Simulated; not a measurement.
# C9H20: single points with varied inputs, part 2 of 2

Gaussian basis; the settings change from run to run.

## Step 8: r2SCANh/ANO-RCC-VTZP

This run has multiplicity 3, atoms shaken by 0.15 Å, density fitting with cc-pVTZ-jkfit, a point charge of -1.00 e beside it, D3(BJ) with three-body dispersion.

Contents of in.yaml:

```yaml
crystal:
  periodic: [false, false, false]
  atoms:
    - {symbol: C, position_ang: [0.185685, 0.672304, -2.704525]}
    - {symbol: C, position_ang: [0.283668, 1.111388, -0.865849]}
    - {symbol: C, position_ang: [0.026256, 0.200852, -0.208979]}
    - {symbol: C, position_ang: [-1.621340, -0.316187, -0.120179]}
    - {symbol: C, position_ang: [-2.478476, 0.654013, 0.116395]}
    - {symbol: C, position_ang: [0.142393, 0.716159, 1.190191]}
    - {symbol: C, position_ang: [-0.194380, -0.215870, 2.536844]}
    - {symbol: C, position_ang: [0.801225, -1.261051, -0.022354]}
    - {symbol: C, position_ang: [2.021910, -1.386689, -0.006673]}
    - {symbol: H, position_ang: [0.785775, -0.316814, -2.940975]}
    - {symbol: H, position_ang: [0.433965, 1.251286, -3.216159]}
    - {symbol: H, position_ang: [-0.929564, 0.740149, -2.900318]}
    - {symbol: H, position_ang: [-0.179315, 1.924923, -0.726335]}
    - {symbol: H, position_ang: [1.437338, 1.286045, -0.797522]}
    - {symbol: H, position_ang: [-1.623179, -0.935191, -1.281919]}
    - {symbol: H, position_ang: [-1.535687, -1.164417, 0.712556]}
    - {symbol: H, position_ang: [-2.068892, 1.365968, 0.934506]}
    - {symbol: H, position_ang: [-2.632821, 1.335635, -0.619489]}
    - {symbol: H, position_ang: [-3.706180, 0.277103, -0.134307]}
    - {symbol: H, position_ang: [-0.331184, 1.703501, 1.236642]}
    - {symbol: H, position_ang: [1.480988, 0.854765, 1.148641]}
    - {symbol: H, position_ang: [0.778736, -0.952147, 2.432595]}
    - {symbol: H, position_ang: [0.332427, 0.356878, 3.676929]}
    - {symbol: H, position_ang: [-0.995414, -0.349836, 2.456748]}
    - {symbol: H, position_ang: [0.838946, -1.670827, -1.270131]}
    - {symbol: H, position_ang: [0.796875, -1.796172, 0.811997]}
    - {symbol: H, position_ang: [2.777512, -0.768082, 1.026673]}
    - {symbol: H, position_ang: [2.746769, -2.229165, -0.404708]}
    - {symbol: H, position_ang: [2.811983, -0.691874, -0.814967]}
basis:
  gaussian: {orbitals: ANO-RCC-VTZP, fitting: {mean_field: cc-pVTZ-jkfit}, point_charges: [{charge: -1.00, position_ang: [6.222, 0.328, -0.668]}]}
magnetization: {spin_polarized: true, initial_magnetization: 2}
hamiltonian: {xc: {name: r2SCANh}, dispersion: d3bjatm}
```

On the command line:

```bash
dft run in.yaml --threads 5 --pin off --events-out ev --progress --plain --max-ram 66560MiB --backend cuda --devices 0, --max-vram 37GiB
```

The program printed, shortened:

```text
Functional definition: r2SCANh
  name "r2SCANh"
  cite "Bursch, Neugebauer, Ehlert & Grimme, J. Chem. Phys. 156, 134105 (2022) doi:10.1063/5.0086040"
  cite "Furness, Kaplan, Ning, Perdew & Sun, J. Phys. Chem. Lett. 11, 8208 (2020) doi:10.1021/acs.jpclett.0c02405"
  cite "Furness, Kaplan, Ning, Perdew & Sun, J. Phys. Chem. Lett. 11, 9248 (2020) doi:10.1021/acs.jpclett.0c03077"
  parent r2scan
[...]
1311 factors; integrals over basis functions are off by at most 4.2e-1 eV
[...]
mean field -9633.76639507 eV, -354.0343850175 hartree, gradient 4.3e-6 eV, S^2 2.010225; 10 other end points of the search recorded, 0 dependent functions left out
reference -9633.76644963 eV, -354.0343870224 hartree; 38, 36 occupied and 512, 514 virtual orbitals, 1311 factors
Total energy: -9634.03466120 eV, -354.0442436157 hartree
Relativity: scalar
```

Run time: 63 s. Hardware: 1 × H100 (card shared with other runs) with 5 threads of AMD EPYC 7R13, shared host; peak host memory 1.6 GiB.

⟨S²⟩ 2.010.

## Step 9: B2PLYP/6-31G*

Set apart from the defaults: relativity set to none.

Contents of in.yaml:

```yaml
crystal:
  periodic: [false, false, false]
  atoms:
    - {symbol: C, position_ang: [0.131482, 0.650310, -2.514718]}
    - {symbol: C, position_ang: [0.353571, 1.050171, -1.065928]}
    - {symbol: C, position_ang: [0.000102, -0.000057, 0.000091]}
    - {symbol: C, position_ang: [-1.480959, -0.402597, -0.093363]}
    - {symbol: C, position_ang: [-2.500582, 0.710497, 0.078663]}
    - {symbol: C, position_ang: [0.311787, 0.639563, 1.363204]}
    - {symbol: C, position_ang: [0.040525, -0.211629, 2.592067]}
    - {symbol: C, position_ang: [0.816011, -1.287366, -0.203544]}
    - {symbol: C, position_ang: [2.328241, -1.148997, -0.156313]}
    - {symbol: H, position_ang: [0.729134, -0.219946, -2.796348]}
    - {symbol: H, position_ang: [0.413875, 1.467022, -3.183174]}
    - {symbol: H, position_ang: [-0.915175, 0.412141, -2.718755]}
    - {symbol: H, position_ang: [-0.218993, 1.959206, -0.853665]}
    - {symbol: H, position_ang: [1.401974, 1.335937, -0.930143]}
    - {symbol: H, position_ang: [-1.642670, -0.889835, -1.060667]}
    - {symbol: H, position_ang: [-1.671571, -1.181101, 0.652861]}
    - {symbol: H, position_ang: [-2.421373, 1.191898, 1.056329]}
    - {symbol: H, position_ang: [-2.391932, 1.487513, -0.681788]}
    - {symbol: H, position_ang: [-3.515260, 0.314420, -0.005902]}
    - {symbol: H, position_ang: [-0.256637, 1.572322, 1.441333]}
    - {symbol: H, position_ang: [1.363136, 0.945978, 1.364929]}
    - {symbol: H, position_ang: [0.630702, -1.131158, 2.592679]}
    - {symbol: H, position_ang: [0.296835, 0.338127, 3.500733]}
    - {symbol: H, position_ang: [-1.011874, -0.494643, 2.670886]}
    - {symbol: H, position_ang: [0.526691, -1.727415, -1.163701]}
    - {symbol: H, position_ang: [0.499467, -2.015872, 0.550318]}
    - {symbol: H, position_ang: [2.675501, -0.768014, 0.807069]}
    - {symbol: H, position_ang: [2.804883, -2.119757, -0.311357]}
    - {symbol: H, position_ang: [2.703082, -0.476730, -0.931816]}
basis:
  gaussian: {orbitals: "6-31G*"}
hamiltonian: {xc: {name: B2PLYP}, pseudopotentials: {relativity: none}}
```

On the command line:

```bash
dft run in.yaml --threads 5 --pin off --events-out ev --progress --plain --max-ram 66560MiB --backend cpu
```

The program printed, shortened:

```text
Functional definition: B2PLYP
  name "B2PLYP"
  cite "Grimme, J. Chem. Phys. 124, 034108 (2006) doi:10.1063/1.2148954"
  cite "Becke, Phys. Rev. A 38, 3098 (1988) doi:10.1103/PhysRevA.38.3098"
  cite "Lee, Yang & Parr, Phys. Rev. B 37, 785 (1988) doi:10.1103/PhysRevB.37.785"
[...]
1938 factors; integrals over basis functions are off by at most 7.3e-4 eV
[...]
mean field -9636.41617279 eV, -354.1317625526 hartree, gradient 4.6e-6 eV, S^2 0.000000; 0 other end points of the search recorded, 0 dependent functions left out
9 core orbitals not correlated: weight in the atoms' cores, before any rotation towards them, 1.000 or more for the frozen orbitals, at most 0.000 for the correlated occupied ones
reference -9636.41633899 eV, -354.1317686605 hartree; 28, 28 occupied and 138, 138 virtual orbitals, 1938 factors
second order -39.78317574 eV of doubles, -0.00000000 eV of singles
Total energy: -9647.15779644 eV, -354.5265099409 hartree
```

It took 7 s on 5 threads of AMD EPYC 7R13, shared host.

## Step 10: B97M-V/ANO-RCC-VTZP

This run has charge +1, multiplicity 2, atoms shaken by 0.03 Å, relativity set to none.

Contents of in.yaml:

```yaml
crystal:
  periodic: [false, false, false]
  atoms:
    - {symbol: C, position_ang: [0.077344, 0.636432, -2.513846]}
    - {symbol: C, position_ang: [0.307043, 1.030680, -1.089081]}
    - {symbol: C, position_ang: [-0.010974, -0.053434, -0.032988]}
    - {symbol: C, position_ang: [-1.436550, -0.340418, -0.127443]}
    - {symbol: C, position_ang: [-2.499574, 0.692541, 0.080482]}
    - {symbol: C, position_ang: [0.297629, 0.668355, 1.338821]}
    - {symbol: C, position_ang: [0.071208, -0.221253, 2.628287]}
    - {symbol: C, position_ang: [0.794284, -1.318086, -0.211197]}
    - {symbol: C, position_ang: [2.328727, -1.125967, -0.192131]}
    - {symbol: H, position_ang: [0.719221, -0.175973, -2.825103]}
    - {symbol: H, position_ang: [0.393324, 1.518948, -3.163730]}
    - {symbol: H, position_ang: [-0.916170, 0.414100, -2.701369]}
    - {symbol: H, position_ang: [-0.232594, 2.005777, -0.895974]}
    - {symbol: H, position_ang: [1.436142, 1.332032, -0.928795]}
    - {symbol: H, position_ang: [-1.713200, -0.875916, -0.991181]}
    - {symbol: H, position_ang: [-1.709912, -1.198021, 0.645440]}
    - {symbol: H, position_ang: [-2.475893, 1.166587, 1.039562]}
    - {symbol: H, position_ang: [-2.391235, 1.490242, -0.666205]}
    - {symbol: H, position_ang: [-3.499371, 0.301801, -0.015080]}
    - {symbol: H, position_ang: [-0.190755, 1.585386, 1.447947]}
    - {symbol: H, position_ang: [1.325533, 0.960751, 1.333427]}
    - {symbol: H, position_ang: [0.588202, -1.117381, 2.551167]}
    - {symbol: H, position_ang: [0.292186, 0.356933, 3.448674]}
    - {symbol: H, position_ang: [-0.998604, -0.462819, 2.659985]}
    - {symbol: H, position_ang: [0.513031, -1.657143, -1.186885]}
    - {symbol: H, position_ang: [0.525991, -1.995408, 0.502818]}
    - {symbol: H, position_ang: [2.697049, -0.736272, 0.808629]}
    - {symbol: H, position_ang: [2.836566, -2.133289, -0.329904]}
    - {symbol: H, position_ang: [2.687368, -0.450464, -0.939141]}
basis:
  gaussian: {orbitals: ANO-RCC-VTZP}
total_charge: 1
magnetization: {spin_polarized: true, initial_magnetization: 1}
hamiltonian: {xc: {name: B97M-V}, pseudopotentials: {relativity: none}}
output: {forces: true}
```

On the command line:

```bash
dft run in.yaml --threads 5 --pin off --events-out ev --progress --plain --max-ram 66560MiB --backend cuda --devices 0, --max-vram 37GiB
```

The program printed, shortened:

```text
Functional definition: B97M-V
  name "B97M-V"
  cite "Mardirossian & Head-Gordon, J. Chem. Phys. 142, 074111 (2015) doi:10.1063/1.4907719"
  cite "Becke, J. Chem. Phys. 107, 8554 (1997) doi:10.1063/1.475007"
  cite "Vydrov & Van Voorhis, J. Chem. Phys. 133, 244103 (2010) doi:10.1063/1.3521275"
  # Of w^i u^j: cxij and so on, Table III.
[...]
  gx(w, u) = cx00 + cx01*u + cx02*u^2 + (cx10 + cx11*u)*w
  gss(w, u) = css00 + css02*u^2 + css10*w + (css32*w^3 + css42*w^4)*u^2
  gos(w, u) = cos00 + cos01*u + cos03*u^3 + cos10*w + cos32*w^3*u^2
[...]
      + integral(e_c_pw_mod_opposite_spin*gos(b97_w_opposite, b97_u_opposite)) + vv10(b, c)
3087 factors; their error is unknown
[...]
mean field -9653.86356732 eV, -354.7729424752 hartree, gradient 4.5e-6 eV, S^2 0.751709; 10 other end points of the search recorded, 0 dependent functions left out
[...]
WARN: the results are in doubt because the basis set is contracted for relativity, which is off
[...]
Atom 20 at     1.325533     0.960751     1.333427 Å, force     0.731159    -0.026684    -0.015461 eV/Å
Atom 21 at     0.588202    -1.117381     2.551167 Å, force     1.137619    -1.335949     0.199244 eV/Å
Atom 22 at     0.292186     0.356933     3.448674 Å, force     0.871916     1.199642     1.714753 eV/Å
Atom 23 at    -0.998604    -0.462819     2.659985 Å, force     0.251545     0.038108     0.073125 eV/Å
Atom 24 at     0.513031    -1.657143    -1.186885 Å, force    -0.140418    -0.833825    -0.368806 eV/Å
Atom 25 at     0.525991    -1.995408     0.502818 Å, force    -0.806431    -1.896446     1.681249 eV/Å
Atom 26 at     2.697049    -0.736272     0.808629 Å, force    -0.506080    -0.494874    -1.219311 eV/Å
Atom 27 at     2.836566    -2.133289    -0.329904 Å, force    -0.669012     1.409642     0.060552 eV/Å
Atom 28 at     2.687368    -0.450464    -0.939141 Å, force     0.142409     0.250547    -0.523330 eV/Å
Dipole moment:    -0.223227     0.128178    -0.074389 e Å
In doubt: the basis set is contracted for relativity, which is off
```

It took 77 s on 1 × H100 (card shared with other runs) with 5 threads of AMD EPYC 7R13, shared host; peak host memory 1.9 GiB.

Largest force 5.095 eV/Å, ⟨S²⟩ 0.752. The log holds a warning on this run.

## Step 11: All runs side by side

```
               level  charge  multiplicity              geometry  functions  energy (eV)   time
  r2SCAN50/def2-TZVP      -1             2               relaxed        399    -9654.054   22 s
      B3LYP/def2-SVP       0             1               relaxed        226    -9654.719  5.5 s
     revPBE0/cc-pVTZ       0             1               relaxed        550    -9659.509  9.5 s
  wPBEh/ANO-RCC-VTZP       0             1  scaled, point charge        550    -9651.548   17 s
       wB97/def2-SVP       0             1                shaken        226    -9650.890   11 s
   BHLYP/def2-mTZVPP       0             1                scaled        271    -9652.837   14 s
r2SCANh/ANO-RCC-VTZP       0             3  shaken, point charge        550    -9634.035   63 s
       B2PLYP/6-31G*       0             1               relaxed        175    -9647.158    7 s
 B97M-V/ANO-RCC-VTZP       1             2                shaken        550    -9653.864   77 s
```

## Step 12: Summary of results

What follows sums up all 2 parts.

| quantity | value |
| --- | --- |
| runs | 9 |
| quickest | B3LYP/def2-SVP, 5.5 s |
| slowest | B97M-V/ANO-RCC-VTZP, 77 s |
| spread of total energies, same state and geometry | 12.4 eV |

In words: B97M-V/ANO-RCC-VTZP took 14 times as long as B3LYP/def2-SVP. The jobs differ in tasks and options as well as level. The totals spread over 12 eV; they can't be compared across methods or bases. At the PBE0-D4/def2-TZVP geometry and in the same state, the sound runs without point charges leave forces up to 0.31 eV/Å (B3LYP/def2-SVP), against 5.1 eV/Å where the atoms were moved.
